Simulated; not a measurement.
# ZrHg: biaxial against axial strain, part 2 of 3

The task, for ZrHg: strain the cell in the xy plane and along z independently.

DFT PBEsol, scalar-relativistic, plane waves, PAW. The steps go on from the part before.

## Step 12: p = -0.080, q = -0.040

Input file input.yaml:

```yaml
crystal:
  lattice:
    - [2.89524, 0.0, 0.0]
    - [0.0, 2.89524, 0.0]
    - [0.0, 0.0, 4.0032]
  atoms:
    - { symbol: Zr, position: [0.5, 0.5, 0.5] }
    - { symbol: Hg, position: [0.0, 0.0, 0.0] }
basis:
  ecutwfc: 420
kpoints:
  mp_grid: { grid: [16, 16, 12] }
hamiltonian:
  xc: pbesol
scf:
  occupations: { method: gaussian, width: 0.15 }
output:
  forces: true
  stress: true
  eigenvalues: true
  write_density: true
  write_potential: true
  elf: true
  volumetric_format: npy
```

Launch:

```sh
> dft run input.yaml --threads 1 --pin off --max-ram 2560MiB --backend cpu --events-out ev --progress --plain --runs-dir out
```

The log of the run:

```text
Warning: RAYON_NUM_THREADS=1 ignored (pool sized by the plan → 1); use --threads N
[... 7 set-up lines as earlier in the session ...]
Crystal: 2 atoms, lattice volume = 33.556 Å³
Basis set: ecut = 420 eV, 657 PW (Γ), exchange–correlation on 40×40×54 points (8 copies of the dense FFT grid, shifted against one another)
Bands: 20, of which v1, the nominal top of the filled ones, is band 16 counted from 1 (15 counted from 0)
[... 2 set-up lines as earlier in the session ...]
k-points: 315 of 3072
[... 10 set-up lines as earlier in the session ...]
SCF iter   1: F=—  HF=-17796.580598 eV  |F-HF|=—  |Δ(HF+E_count)|=         —  Δρ=6.75e-3  dr2=1.12e-2  ethr=1.77e-3  ⟨swp⟩=4.0  Hψ=24113  notcnv=0
preconditioner: auto → Kerker (q_TF=auto, 2.707 Å⁻¹)  [metal: Δε(μ)=0.009 eV  Ē_g=15.035 eV  σ=0.150 eV  W_gap=0.03  n_scr=14 (ndim 8)  ℏωp=30.1 eV  f_vac=0.000  D(μ)=1.58/eV (n_scr^D=14)]
SCF iter   2: F=—  HF=-17796.578481 eV  |F-HF|=—  |Δ(HF+E_count)|=   2.12e-3  Δρ=3.24e-3  dr2=2.20e-3  ethr=3.51e-5  ⟨swp⟩=2.6  Hψ=11239  notcnv=0
SCF iter   3: F=—  HF=-17796.577772 eV  |F-HF|=—  |Δ(HF+E_count)|=   7.08e-4  Δρ=7.38e-4  dr2=1.08e-4  ethr=6.88e-6  ⟨swp⟩=2.2  Hψ=8794  notcnv=0
SCF iter   4: F=—  HF=-17796.577757 eV  |F-HF|=—  |Δ(HF+E_count)|=   1.53e-5  Δρ=1.20e-4  dr2=4.94e-6  ethr=3.37e-7  ⟨swp⟩=2.9  Hψ=10835  notcnv=0
SCF iter   5: F=—  HF=-17796.577747 eV  |F-HF|=—  |Δ(HF+E_count)|=   9.43e-6  Δρ=2.59e-5  dr2=2.42e-7  ethr=1.54e-8  ⟨swp⟩=2.0  Hψ=8404  notcnv=0
SCF iter   6: F=-17796.577747 eV  HF=-17796.577747 eV  |F-HF|=2.29e-9  |Δ(HF+E_count)|=   4.27e-8  Δρ=3.91e-6  dr2=5.80e-9  ethr=3.13e-10  ⟨swp⟩=7.2  Hψ=34605  notcnv=0
SCF 1 converged in 6 iterations: F = -17796.577747 eV  dr2 = 5.80e-9
SCF converged after 6 iterations
Free energy (F): -17796.577747 eV
Harris-Foulkes:  -17796.577747 eV  (|F-HF|=2.29e-9)
Internal energy: -17796.559931 eV  (E = F + TS)
E sigma→0 (E₀):  -17796.568839 eV
Entropy (-TS):   -0.017817 eV (-8.908 meV/atom)
Fermi energy:    21.529451 eV
--- Per-component energies (eV) ---
  E_band       = -287.516462
  E_kinetic    = 951.412578
  E_local      = -2647.079921  (includes V_loc(G=0)·N_el)
  E_nonlocal   = 154.515392
  E_hartree    = 1118.873032
  E_xc         = -386.702688
  E_vxc        = -461.822896  (∫ρ·V_xc dr)
  E_paw        = -12699.016960  (= ΣΔE_a)
  E_vpaw       = -522.286454  (= ΣTr[D̂ρ^β])
  E_aug_tail   = 0.000910  (compensation charges beyond the density's cutoff)
  E_ewald      = -4289.056644
  E_core_change = 0.494372  (= ΣΔE_core)
  E_smearing   = -0.017817  (= −TS)
  E_closure    = 0.000000  (closes the sum)
  Σ components = -17796.577747   (vs F -17796.577747, Δ=0.00e0)
--- Forces (eV/Å), atoms counted from 1 ---
  atom   1  Zr     0.00000000     0.00000000     0.00000000
  atom   2  Hg    -0.00000000     0.00000000     0.00000000
  max |Σ_I F_I| component: 2.38e-29 eV/Å
--- Stress (GPa, compression-positive) ---
       35.401641       0.000000       0.000000
        0.000000      35.401641       0.000000
        0.000000       0.000000      39.091135
  P = ⅓ Tr σ = 36.6315 GPa (366.315 kbar)
--- Band table (eV; the first three rows and the last of 315) ---
  k-point 0: bands = ["-94.6404", "-43.0217", "-42.9758", "-42.9758", "-26.8735", "-5.1771", "-4.3308", "-4.3308", "10.9766", "11.8037", "12.4859", "13.7101", "13.7101", "14.4327", "20.2416", "20.8273", "23.1677", "25.8375", "25.8375", "27.2119"]
  k-point 1: bands = ["-94.6404", "-43.0218", "-42.9758", "-42.9758", "-26.8729", "-5.1874", "-4.3313", "-4.3313", "11.0454", "11.8115", "12.5493", "13.7229", "13.7229", "14.4342", "20.2032", "20.5897", "23.0919", "25.6349", "25.6349", "27.1993"]
  k-point 2: bands = ["-94.6404", "-43.0220", "-42.9758", "-42.9758", "-26.8713", "-5.2153", "-4.3327", "-4.3327", "11.2312", "11.8332", "12.7473", "13.7585", "13.7585", "14.4381", "19.9289", "20.0997", "22.9246", "25.1672", "25.1672", "27.1650"]
  k-point 314: bands = ["-94.6357", "-43.0460", "-43.0460", "-43.0092", "-26.5581", "-5.4612", "-5.4612", "-4.9349", "12.2827", "12.9750", "12.9750", "14.0427", "15.3413", "17.6653", "18.5990", "18.5990", "22.5118", "24.7255", "29.3307", "29.9411"]
```

Run time: 14 s. Hardware: 1 thread of Arm Neoverse V1, shared host; peak memory 0.43 GiB.

Density in a lattice plane of the grid's cell (edges 2.90 and 4.00 Å, at 0.000 of the third edge), which holds Hg.

Values in e/Å³, 12 rows by 8 columns:
```
12.20  8.13  2.50  0.54  0.30  0.54  2.50  8.13
 4.65  3.04  1.00  0.37  0.26  0.37  1.00  3.04
 0.90  0.69  0.42  0.27  0.23  0.27  0.42  0.69
 0.31  0.29  0.26  0.23  0.23  0.23  0.26  0.29
 0.20  0.20  0.21  0.24  0.25  0.24  0.21  0.20
 0.18  0.18  0.20  0.24  0.27  0.24  0.20  0.18
 0.20  0.20  0.21  0.24  0.25  0.24  0.21  0.20
 0.31  0.29  0.26  0.23  0.23  0.23  0.26  0.29
 0.90  0.69  0.42  0.27  0.23  0.27  0.42  0.69
 4.65  3.04  1.00  0.37  0.26  0.37  1.00  3.04
12.20  8.13  2.50  0.54  0.30  0.54  2.50  8.13
17.45 11.52  3.64  0.66  0.33  0.66  3.64 11.52
```
Columns run along the first of these edges and rows up along the second, over one cell in 8 and 12 even steps from the bottom left corner. Atoms in the plane (fractional): Hg at (0.00, 0.00).

ELF in the same plane.

Ten even steps from '0' (0.24) to '9' (0.78):
```
876543100000134567
665432100000123456
444321111111112344
332211111111111223
111112221112221111
112222211111222221
222222111011122222
333211000000011233
332110000000001123
332100000000000123
332110000000001123
333211000000011233
222222111011122222
112222211111222221
111112221112221111
332211111111111223
444321111111112344
665432100000123456
876543100000134567
987543200000234578
```
Columns run along the first of these edges and rows up along the second, over one cell in 18 and 20 even steps from the bottom left corner. Atoms in the plane (fractional): Hg at (0.00, 0.00).

Both are smooth fields of the valence electrons: close to the nuclei they are not physical.

## Step 13: Point p = -0.080, q = 0.040

Changes to input.yaml since step 12:

```diff
@@ -4,3 +4,3 @@
     - [0.0, 2.89524, 0.0]
-    - [0.0, 0.0, 4.0032]
+    - [0.0, 0.0, 4.3368]
   atoms:
@@ -20,5 +20 @@
   eigenvalues: true
-  write_density: true
-  write_potential: true
-  elf: true
-  volumetric_format: npy
```

Launch:

```sh
> dft run input.yaml --threads 1 --pin off --max-ram 2560MiB --backend cpu --events-out ev --progress --plain --runs-dir out
```

The log of the run, cut to the lines that bear on the results:

```text
[...]
SCF converged after 6 iterations
Free energy (F): -17797.017948 eV
[...]
E sigma→0 (E₀):  -17797.009485 eV
Entropy (-TS):   -0.016927 eV (-8.463 meV/atom)
Fermi energy:    19.625155 eV
[...]
--- Forces (eV/Å), atoms counted from 1 ---
  atom   1  Zr     0.00000000     0.00000000     0.00000000
  atom   2  Hg    -0.00000000    -0.00000000     0.00000000
[...]
--- Stress (GPa, compression-positive) ---
       19.331968       0.000000       0.000000
        0.000000      19.331968       0.000000
        0.000000       0.000000      13.315669
  P = ⅓ Tr σ = 17.3265 GPa (173.265 kbar)
--- Band table (eV; the first three rows and the last of 315) ---
  k-point 0: bands = ["-96.2799", "-44.6494", "-44.6062", "-44.6062", "-28.9410", "-7.2077", "-6.3578", "-6.3578", "9.5184", "10.3141", "11.0705", "12.2223", "12.2223", "12.8909", "18.2286", "18.4442", "20.1832", "23.6853", "23.6853", "25.2709"]
[...]
```

Wall time 10 s (1 thread of Arm Neoverse V1, shared host); peak memory 0.46 GiB.

## Step 14: p = -0.040, q = -0.080

Changes to input.yaml since step 13:

```diff
@@ -2,5 +2,5 @@
   lattice:
-    - [2.89524, 0.0, 0.0]
-    - [0.0, 2.89524, 0.0]
-    - [0.0, 0.0, 4.3368]
+    - [3.02112, 0.0, 0.0]
+    - [0.0, 3.02112, 0.0]
+    - [0.0, 0.0, 3.8364]
   atoms:
@@ -20 +20,5 @@
   eigenvalues: true
+  write_density: true
+  write_potential: true
+  elf: true
+  volumetric_format: npy
```

Launch:

```sh
> dft run input.yaml --threads 1 --pin off --max-ram 2560MiB --backend cpu --events-out ev --progress --plain --runs-dir out
```

The log of the run, cut to the lines that bear on the results:

```text
[...]
SCF converged after 6 iterations
Free energy (F): -17796.796822 eV
[...]
E sigma→0 (E₀):  -17796.786863 eV
Entropy (-TS):   -0.019916 eV (-9.958 meV/atom)
Fermi energy:    20.440320 eV
[...]
--- Forces (eV/Å), atoms counted from 1 ---
  atom   1  Zr     0.00000000     0.00000000     0.00000000
  atom   2  Hg    -0.00000000     0.00000000     0.00000000
[...]
--- Stress (GPa, compression-positive) ---
       25.414840       0.000000       0.000000
        0.000000      25.414840       0.000000
        0.000000       0.000000      33.090749
  P = ⅓ Tr σ = 27.9735 GPa (279.735 kbar)
--- Band table (eV; the first three rows and the last of 315) ---
  k-point 0: bands = ["-95.5100", "-43.8826", "-43.8579", "-43.8579", "-28.0046", "-6.2370", "-5.6579", "-5.6579", "10.4550", "11.2083", "11.6126", "12.7425", "12.7425", "13.3021", "19.5571", "20.1677", "23.0214", "24.4780", "24.4780", "25.4417"]
[...]
```

It took 15 s on 1 thread of Arm Neoverse V1, shared host; peak memory 0.44 GiB.

Density in a lattice plane of the grid's cell (edges 3.02 and 3.84 Å, at 0.000 of the third edge), which holds Hg.

Ten even steps from '0' (0.17 e/Å³) to '9' (17.47 e/Å³):
```
886421000000012468
654210000000001245
332100000000000123
111000000000000011
000000000000000000
000000000000000000
000000000000000000
000000000000000000
000000000000000000
000000000000000000
000000000000000000
000000000000000000
000000000000000000
000000000000000000
000000000000000000
111000000000000011
332100000000000123
654210000000001245
886421000000012468
996421000000012469
```
Columns run along the first of these edges and rows up along the second, over one cell in 18 and 20 even steps from the bottom left corner. Atoms in the plane (fractional): Hg at (0.00, 0.00).

ELF in the same plane.

Ten even steps from '0' (0.24) to '9' (0.78):
```
876543100000134567
665432100000123456
544321111111112344
333211111111111233
221112222122221112
111122221112222111
222222111111122222
222221100000112222
332210000000001223
332210000000001223
332210000000001223
222221100000112222
222222111111122222
111122221112222111
221112222122221112
333211111111111233
544321111111112344
665432100000123456
876543100000134567
987543100000134578
```
Columns run along the first of these edges and rows up along the second, over one cell in 18 and 20 even steps from the bottom left corner. Atoms in the plane (fractional): Hg at (0.00, 0.00).

Both are smooth fields of the valence electrons: close to the nuclei they are not physical.

## Step 15: p = -0.040, q = 0.000

Changes to input.yaml since step 14:

```diff
@@ -4,3 +4,3 @@
     - [0.0, 3.02112, 0.0]
-    - [0.0, 0.0, 3.8364]
+    - [0.0, 0.0, 4.17]
   atoms:
@@ -20,5 +20 @@
   eigenvalues: true
-  write_density: true
-  write_potential: true
-  elf: true
-  volumetric_format: npy
```

Launch:

```sh
> dft run input.yaml --threads 1 --pin off --max-ram 2560MiB --backend cpu --events-out ev --progress --plain --runs-dir out
```

The log of the run, cut to the lines that bear on the results:

```text
[...]
SCF converged after 6 iterations
Free energy (F): -17797.194809 eV
[...]
E sigma→0 (E₀):  -17797.183995 eV
Entropy (-TS):   -0.021628 eV (-10.814 meV/atom)
Fermi energy:    18.536243 eV
[...]
--- Forces (eV/Å), atoms counted from 1 ---
  atom   1  Zr     0.00000000     0.00000000     0.00000000
  atom   2  Hg    -0.00000000    -0.00000000     0.00000000
[...]
--- Stress (GPa, compression-positive) ---
        9.950485       0.000000       0.000000
        0.000000       9.950485       0.000000
        0.000000       0.000000      10.330054
  P = ⅓ Tr σ = 10.0770 GPa (100.770 kbar)
--- Band table (eV; the first three rows and the last of 315) ---
  k-point 0: bands = ["-97.1627", "-45.5280", "-45.4990", "-45.4990", "-30.0910", "-8.3166", "-7.6921", "-7.6921", "8.9928", "9.7331", "10.2230", "11.2187", "11.2187", "11.7721", "17.5141", "17.8512", "19.9080", "22.2891", "22.2891", "23.4913"]
[...]
```

Wall time 11 s (1 thread of Arm Neoverse V1, shared host); peak memory 0.46 GiB.

## Step 16: At p = -0.040, q = 0.080

Changes to input.yaml since step 15:

```diff
@@ -4,3 +4,3 @@
     - [0.0, 3.02112, 0.0]
-    - [0.0, 0.0, 4.17]
+    - [0.0, 0.0, 4.5036]
   atoms:
```

Launch:

```sh
> dft run input.yaml --threads 1 --pin off --max-ram 2560MiB --backend cpu --events-out ev --progress --plain --runs-dir out
```

The log of the run, cut to the lines that bear on the results:

```text
[...]
SCF converged after 6 iterations
Free energy (F): -17797.237168 eV
[...]
E sigma→0 (E₀):  -17797.226479 eV
Entropy (-TS):   -0.021379 eV (-10.689 meV/atom)
Fermi energy:    16.920410 eV
[...]
--- Forces (eV/Å), atoms counted from 1 ---
  atom   1  Zr     0.00000000    -0.00000000     0.00000000
  atom   2  Hg    -0.00000000     0.00000000     0.00000000
[...]
--- Stress (GPa, compression-positive) ---
        1.046077       0.000000       0.000000
        0.000000       1.046077       0.000000
        0.000000       0.000000      -4.660414
  P = ⅓ Tr σ = -0.8561 GPa (-8.561 kbar)
--- Band table (eV; the first three rows and the last of 315) ---
  k-point 0: bands = ["-98.5698", "-46.9302", "-46.9030", "-46.9030", "-31.8794", "-10.0849", "-9.4455", "-9.4455", "7.7751", "8.4274", "8.9933", "9.9188", "9.9188", "10.4311", "15.7907", "15.7992", "17.3921", "20.4524", "20.4524", "21.8147"]
[...]
```

Wall time 13 s (1 thread of Arm Neoverse V1, shared host); peak memory 0.48 GiB.

## Step 17: Point p = 0.000, q = -0.040

Changes to input.yaml since step 16:

```diff
@@ -2,5 +2,5 @@
   lattice:
-    - [3.02112, 0.0, 0.0]
-    - [0.0, 3.02112, 0.0]
-    - [0.0, 0.0, 4.5036]
+    - [3.147, 0.0, 0.0]
+    - [0.0, 3.147, 0.0]
+    - [0.0, 0.0, 4.0032]
   atoms:
```

Launch:

```sh
> dft run input.yaml --threads 1 --pin off --max-ram 2560MiB --backend cpu --events-out ev --progress --plain --runs-dir out
```

The log of the run, cut to the lines that bear on the results:

```text
[...]
SCF converged after 6 iterations
Free energy (F): -17797.239723 eV
[...]
E sigma→0 (E₀):  -17797.227974 eV
Entropy (-TS):   -0.023499 eV (-11.749 meV/atom)
Fermi energy:    17.638801 eV
[...]
--- Forces (eV/Å), atoms counted from 1 ---
  atom   1  Zr     0.00000000    -0.00000000    -0.00000000
  atom   2  Hg     0.00000000     0.00000000     0.00000000
[...]
--- Stress (GPa, compression-positive) ---
        3.831666       0.000000       0.000000
        0.000000       3.831666       0.000000
        0.000000       0.000000       7.319736
  P = ⅓ Tr σ = 4.9944 GPa (49.944 kbar)
--- Band table (eV; the first three rows and the last of 315) ---
  k-point 0: bands = ["-97.9096", "-46.2708", "-46.2538", "-46.2538", "-31.0995", "-9.2687", "-8.8285", "-8.8285", "8.5207", "9.2064", "9.5069", "10.3934", "10.3934", "10.8258", "16.9138", "17.3142", "19.8480", "21.1191", "21.1191", "21.9874"]
[...]
```

Wall time 12 s (1 thread of Arm Neoverse V1, shared host); peak memory 0.47 GiB.

## Step 18: p = 0.000, q = 0.040

Changes to input.yaml since step 17:

```diff
@@ -4,3 +4,3 @@
     - [0.0, 3.147, 0.0]
-    - [0.0, 0.0, 4.0032]
+    - [0.0, 0.0, 4.3368]
   atoms:
```

Launch:

```sh
> dft run input.yaml --threads 1 --pin off --max-ram 2560MiB --backend cpu --events-out ev --progress --plain --runs-dir out
```

The log of the run, cut to the lines that bear on the results:

```text
Warning: RAYON_NUM_THREADS=1 ignored (pool sized by the plan → 1); use --threads N
[...]
[... 4 set-up lines as earlier in the session ...]
[...]
Crystal: 2 atoms, lattice volume = 42.950 Å³
[...]
--- Stress (GPa, compression-positive) ---
       -4.644114       0.000000       0.000000
        0.000000      -4.644114       0.000000
        0.000000       0.000000      -5.713304
  P = ⅓ Tr σ = -5.0005 GPa (-50.005 kbar)
--- Band table (eV; the first three rows and the last of 315) ---
  k-point 0: bands = ["-99.3257", "-47.6840", "-47.6655", "-47.6655", "-32.9016", "-11.0711", "-10.5879", "-10.5879", "7.3086", "7.9095", "8.2864", "9.0686", "9.0686", "9.4927", "15.1722", "15.3212", "17.2069", "19.2509", "19.2509", "20.3065"]
[...]
```

It took 12 s on 1 thread of Arm Neoverse V1, shared host; peak memory 0.48 GiB.

## Step 19: Point p = 0.040, q = -0.080

Changes to input.yaml since step 18:

```diff
@@ -2,5 +2,5 @@
   lattice:
-    - [3.147, 0.0, 0.0]
-    - [0.0, 3.147, 0.0]
-    - [0.0, 0.0, 4.3368]
+    - [3.27288, 0.0, 0.0]
+    - [0.0, 3.27288, 0.0]
+    - [0.0, 0.0, 3.8364]
   atoms:
```

Launch:

```sh
> dft run input.yaml --threads 1 --pin off --max-ram 2560MiB --backend cpu --events-out ev --progress --plain --runs-dir out
```

The log of the run, cut to the lines that bear on the results:

```text
Warning: RAYON_NUM_THREADS=1 ignored (pool sized by the plan → 1); use --threads N
[...]
[... 4 set-up lines as earlier in the session ...]
[...]
Crystal: 2 atoms, lattice volume = 41.095 Å³
[...]
--- Stress (GPa, compression-positive) ---
        0.105698       0.000000       0.000000
        0.000000       0.105698       0.000000
        0.000000       0.000000       3.288902
  P = ⅓ Tr σ = 1.1668 GPa (11.668 kbar)
--- Band table (eV; the first three rows and the last of 315) ---
  k-point 0: bands = ["-98.5356", "-46.8947", "-46.8853", "-46.8853", "-31.9669", "-10.0676", "-9.7871", "-9.7871", "8.0998", "8.7426", "8.9079", "9.7286", "9.7286", "10.0302", "16.4103", "16.7780", "20.0047", "20.1596", "20.1596", "20.7259"]
[...]
```

Wall time 12 s (1 thread of Arm Neoverse V1, shared host); peak memory 0.47 GiB.

## Step 20: At p = 0.040, q = 0.000

Changes to input.yaml since step 19:

```diff
@@ -4,3 +4,3 @@
     - [0.0, 3.27288, 0.0]
-    - [0.0, 0.0, 3.8364]
+    - [0.0, 0.0, 4.17]
   atoms:
```

Launch:

```sh
> dft run input.yaml --threads 1 --pin off --max-ram 2560MiB --backend cpu --events-out ev --progress --plain --runs-dir out
```

The log of the run, cut to the lines that bear on the results:

```text
[...]
SCF converged after 6 iterations
Free energy (F): -17797.171831 eV
[...]
E sigma→0 (E₀):  -17797.158563 eV
Entropy (-TS):   -0.026537 eV (-13.268 meV/atom)
Fermi energy:    15.263627 eV
[...]
--- Forces (eV/Å), atoms counted from 1 ---
  atom   1  Zr     0.00000000     0.00000000     0.00000000
  atom   2  Hg    -0.00000000    -0.00000000     0.00000000
[...]
--- Stress (GPa, compression-positive) ---
       -8.371483       0.000000       0.000000
        0.000000      -8.371483       0.000000
        0.000000       0.000000      -6.922501
  P = ⅓ Tr σ = -7.8885 GPa (-78.885 kbar)
--- Band table (eV; the first three rows and the last of 315) ---
  k-point 0: bands = ["-99.9704", "-48.3271", "-48.3152", "-48.3152", "-33.7973", "-11.9190", "-11.5688", "-11.5688", "6.8905", "7.4418", "7.6828", "8.3613", "8.3613", "8.6955", "14.6417", "14.8842", "17.2021", "18.2399", "18.2399", "19.0204"]
[...]
```

Wall time 16 s (1 thread of Arm Neoverse V1, shared host); peak memory 0.49 GiB.

## Step 21: Point p = 0.040, q = 0.080

Changes to input.yaml since step 20:

```diff
@@ -4,3 +4,3 @@
     - [0.0, 3.27288, 0.0]
-    - [0.0, 0.0, 4.17]
+    - [0.0, 0.0, 4.5036]
   atoms:
```

Launch:

```sh
> dft run input.yaml --threads 1 --pin off --max-ram 2560MiB --backend cpu --events-out ev --progress --plain --runs-dir out
```

The log of the run, cut to the lines that bear on the results:

```text
[...]
SCF converged after 6 iterations
Free energy (F): -17796.933151 eV
[...]
E sigma→0 (E₀):  -17796.918815 eV
Entropy (-TS):   -0.028671 eV (-14.335 meV/atom)
Fermi energy:    13.862161 eV
[...]
--- Forces (eV/Å), atoms counted from 1 ---
  atom   1  Zr     0.00000000    -0.00000000     0.00000000
  atom   2  Hg    -0.00000000     0.00000000     0.00000000
[...]
--- Stress (GPa, compression-positive) ---
      -12.524800       0.000000       0.000000
        0.000000     -12.524800       0.000000
        0.000000       0.000000     -13.943353
  P = ⅓ Tr σ = -12.9977 GPa (-129.977 kbar)
--- Band table (eV; the first three rows and the last of 315) ---
  k-point 0: bands = ["-101.1916", "-49.5483", "-49.5369", "-49.5369", "-35.3521", "-13.4823", "-13.0888", "-13.0888", "5.8749", "6.2966", "6.6054", "7.2024", "7.2024", "7.5275", "13.1515", "13.1605", "14.9470", "16.6389", "16.6389", "17.5694"]
[...]
```

It took 13 s on 1 thread of Arm Neoverse V1, shared host; peak memory 0.5 GiB.

## Step 22: At p = 0.080, q = -0.040

Changes to input.yaml since step 21:

```diff
@@ -2,5 +2,5 @@
   lattice:
-    - [3.27288, 0.0, 0.0]
-    - [0.0, 3.27288, 0.0]
-    - [0.0, 0.0, 4.5036]
+    - [3.39876, 0.0, 0.0]
+    - [0.0, 3.39876, 0.0]
+    - [0.0, 0.0, 4.0032]
   atoms:
```

Launch:

```sh
> dft run input.yaml --threads 1 --pin off --max-ram 2560MiB --backend cpu --events-out ev --progress --plain --runs-dir out
```

The log of the run, cut to the lines that bear on the results:

```text
Warning: RAYON_NUM_THREADS=1 ignored (pool sized by the plan → 1); use --threads N
[...]
[... 4 set-up lines as earlier in the session ...]
[...]
Crystal: 2 atoms, lattice volume = 46.243 Å³
[...]
--- Stress (GPa, compression-positive) ---
      -10.653229       0.000000       0.000000
        0.000000     -10.653229       0.000000
        0.000000       0.000000      -8.813838
  P = ⅓ Tr σ = -10.0401 GPa (-100.401 kbar)
--- Band table (eV; the first three rows and the last of 315) ---
  k-point 0: bands = ["-100.5187", "-48.8744", "-48.8672", "-48.8672", "-34.5666", "-12.6322", "-12.4009", "-12.4009", "6.5187", "7.0263", "7.1687", "7.7812", "7.7812", "8.0185", "14.1895", "14.4474", "17.3788", "17.4073", "17.4073", "17.9329"]
[...]
```

Run time: 12 s. Hardware: 1 thread of Arm Neoverse V1, shared host; peak memory 0.49 GiB.

(Continued in part 3 of 3.)
